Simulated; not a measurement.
# ZrCO+ (quartet): geometry optimisation

Aim: relax a generated start of ZrCO+ (quartet) and see which bonds hold.

Method: UKS PBE0/def2-TZVP; program: unnamed code, Gaussian basis.

## 1. The starting structure

3 atoms, charge 1, spin multiplicity 4.

Atoms are counted from 1 here; the program's logs count them from 0.

Bond lengths: Zr1–C2 2.162 Å, C2–O3 1.177 Å. Angles: Zr1–C2–O3 124.0°.

The start was built by rule and, where that kept it together, relaxed with GFN2-xTB. Sticks and bond lists go by distance. No spin-orbit coupling is included. Elements past krypton take def2 core potentials.

## 2. Relaxation

in.yaml reads:

```yaml
crystal:
  periodic: [false, false, false]
  atoms:
    - {symbol: Zr, position_ang: [-0.593941, -0.141341, -0.000534]}
    - {symbol: C, position_ang: [1.567725, -0.103424, 0.003090]}
    - {symbol: O, position_ang: [2.209597, 0.883526, 0.000723]}
basis:
  gaussian: {orbitals: def2-TZVP}
total_charge: 1
magnetization: {spin_polarized: true, initial_magnetization: 3}
hamiltonian: {xc: pbe0}
relax: {f_tol: 0.004, max_steps: 80}
```

Started as:

```sh
> dft run in.yaml --threads 1 --pin off --events-out ev --progress --plain --max-ram 2176MiB
```

The program printed, shortened:

```text
Functional definition: PBE0
  name "PBE0"
  cite "Adamo & Barone, J. Chem. Phys. 110, 6158 (1999) doi:10.1063/1.478522"
  cite "Perdew, Burke & Ernzerhof, Phys. Rev. Lett. 77, 3865 (1996) doi:10.1103/PhysRevLett.77.3865"
  parent pbe
[...]
730 factors; their error is unknown
[...]
mean field -4351.42261646 eV, -159.9118316546 hartree, gradient 4.9e-7 eV, S^2 3.754839; 5 other end points of the search recorded, 0 dependent functions left out
[...]
reference -4351.42264712 eV, -159.9118327813 hartree; 14, 11 occupied and 88, 91 virtual orbitals, 730 factors
relax step   1: F+E_penalty+E_count = -4351.42261646 eV  Δ(F+E_penalty+E_count) = +0.000e0 eV  max|allowed force component| = 3.777e0 eV/Å  Δτ_max = 0.0000 Å  (334 SCF iters, accepted)
[...]
relax step   6: F+E_penalty+E_count = -4352.18231791 eV  Δ(F+E_penalty+E_count) = -4.417e-3 eV  max|allowed force component| = 2.965e-2 eV/Å  Δτ_max = 0.0214 Å  (137 SCF iters, accepted)
[...]
relax step   7: F+E_penalty+E_count = -4352.18232289 eV  Δ(F+E_penalty+E_count) = -4.980e-6 eV  max|allowed force component| = 4.052e-4 eV/Å  Δτ_max = 0.0004 Å  (143 SCF iters, accepted)
730 factors; their error is unknown
[...]
mean field -4352.18232289 eV, -159.9397503509 hartree, gradient 4.1e-11 eV, S^2 3.754698; 5 other end points of the search recorded, 0 dependent functions left out
[...]
reference -4352.18234997 eV, -159.9397513462 hartree; 14, 11 occupied and 88, 91 virtual orbitals, 730 factors
Total energy: -4352.18234997 eV, -159.9397513462 hartree
Atom 0 at    -0.668976    -0.331601     0.000007 Å, force    -0.000139    -0.000063    -0.000000 eV/Å
Atom 1 at     1.385015     0.314843     0.001296 Å, force     0.000405     0.000183     0.000000 eV/Å
Atom 2 at     2.467342     0.655519     0.001976 Å, force    -0.000266    -0.000120    -0.000000 eV/Å
Dipole moment:    -1.064541    -0.335043    -0.000668 e Å
```

It took 95 s on 1 thread of Intel Xeon 6975P-C, shared host; peak memory 0.27 GiB.

Step by step: (the energy doesn't fall at every step)

| step | energy from step 1 (eV) | largest force component (eV/Å) |
| --- | --- | --- |
| 1 | 0.0000 | 3.7773 |
| 2 | -0.3318 | 3.9042 |
| 3 | -0.6501 | 3.9905 |
| 4 | -0.5971 | 4.9177 |
| 5 | -0.7553 | 0.7038 |
| 6 | -0.7597 | 0.0297 |
| 7 | -0.7597 | 0.0004 |

Distances of close pairs at the start and the end, largest changes first:

| bond | before (Å) | after (Å) | change (Å) |
| --- | --- | --- | --- |
| C2–O3 | 1.177 | 1.135 | -0.043 |
| Zr1–C2 | 2.162 | 2.153 | -0.009 |

Mulliken charges at the end point, from the report:

| atom | value (e) |
| --- | --- |
| Zr1 | 1.02 |
| C2 | -0.05 |
| O3 | 0.03 |

At the end: Bond lengths: Zr1–C2 2.153 Å, C2–O3 1.135 Å. Angles: Zr1–C2–O3 180.0°.

## 3. Outcome

| quantity | value |
| --- | --- |
| steps | 7 |
| energy gained | 0.760 eV |
| shift from the start (rms) | 0.351 Å |
| total energy | -4352.1823 eV |
| ⟨S²⟩ | 3.755 |

What this shows: The bonds of the start are those of the end. C2–O3 went from 1.177 to 1.135 Å. No vibrations were run, so this is a stationary point, not a proven minimum, and this spin need not be the ground state's.
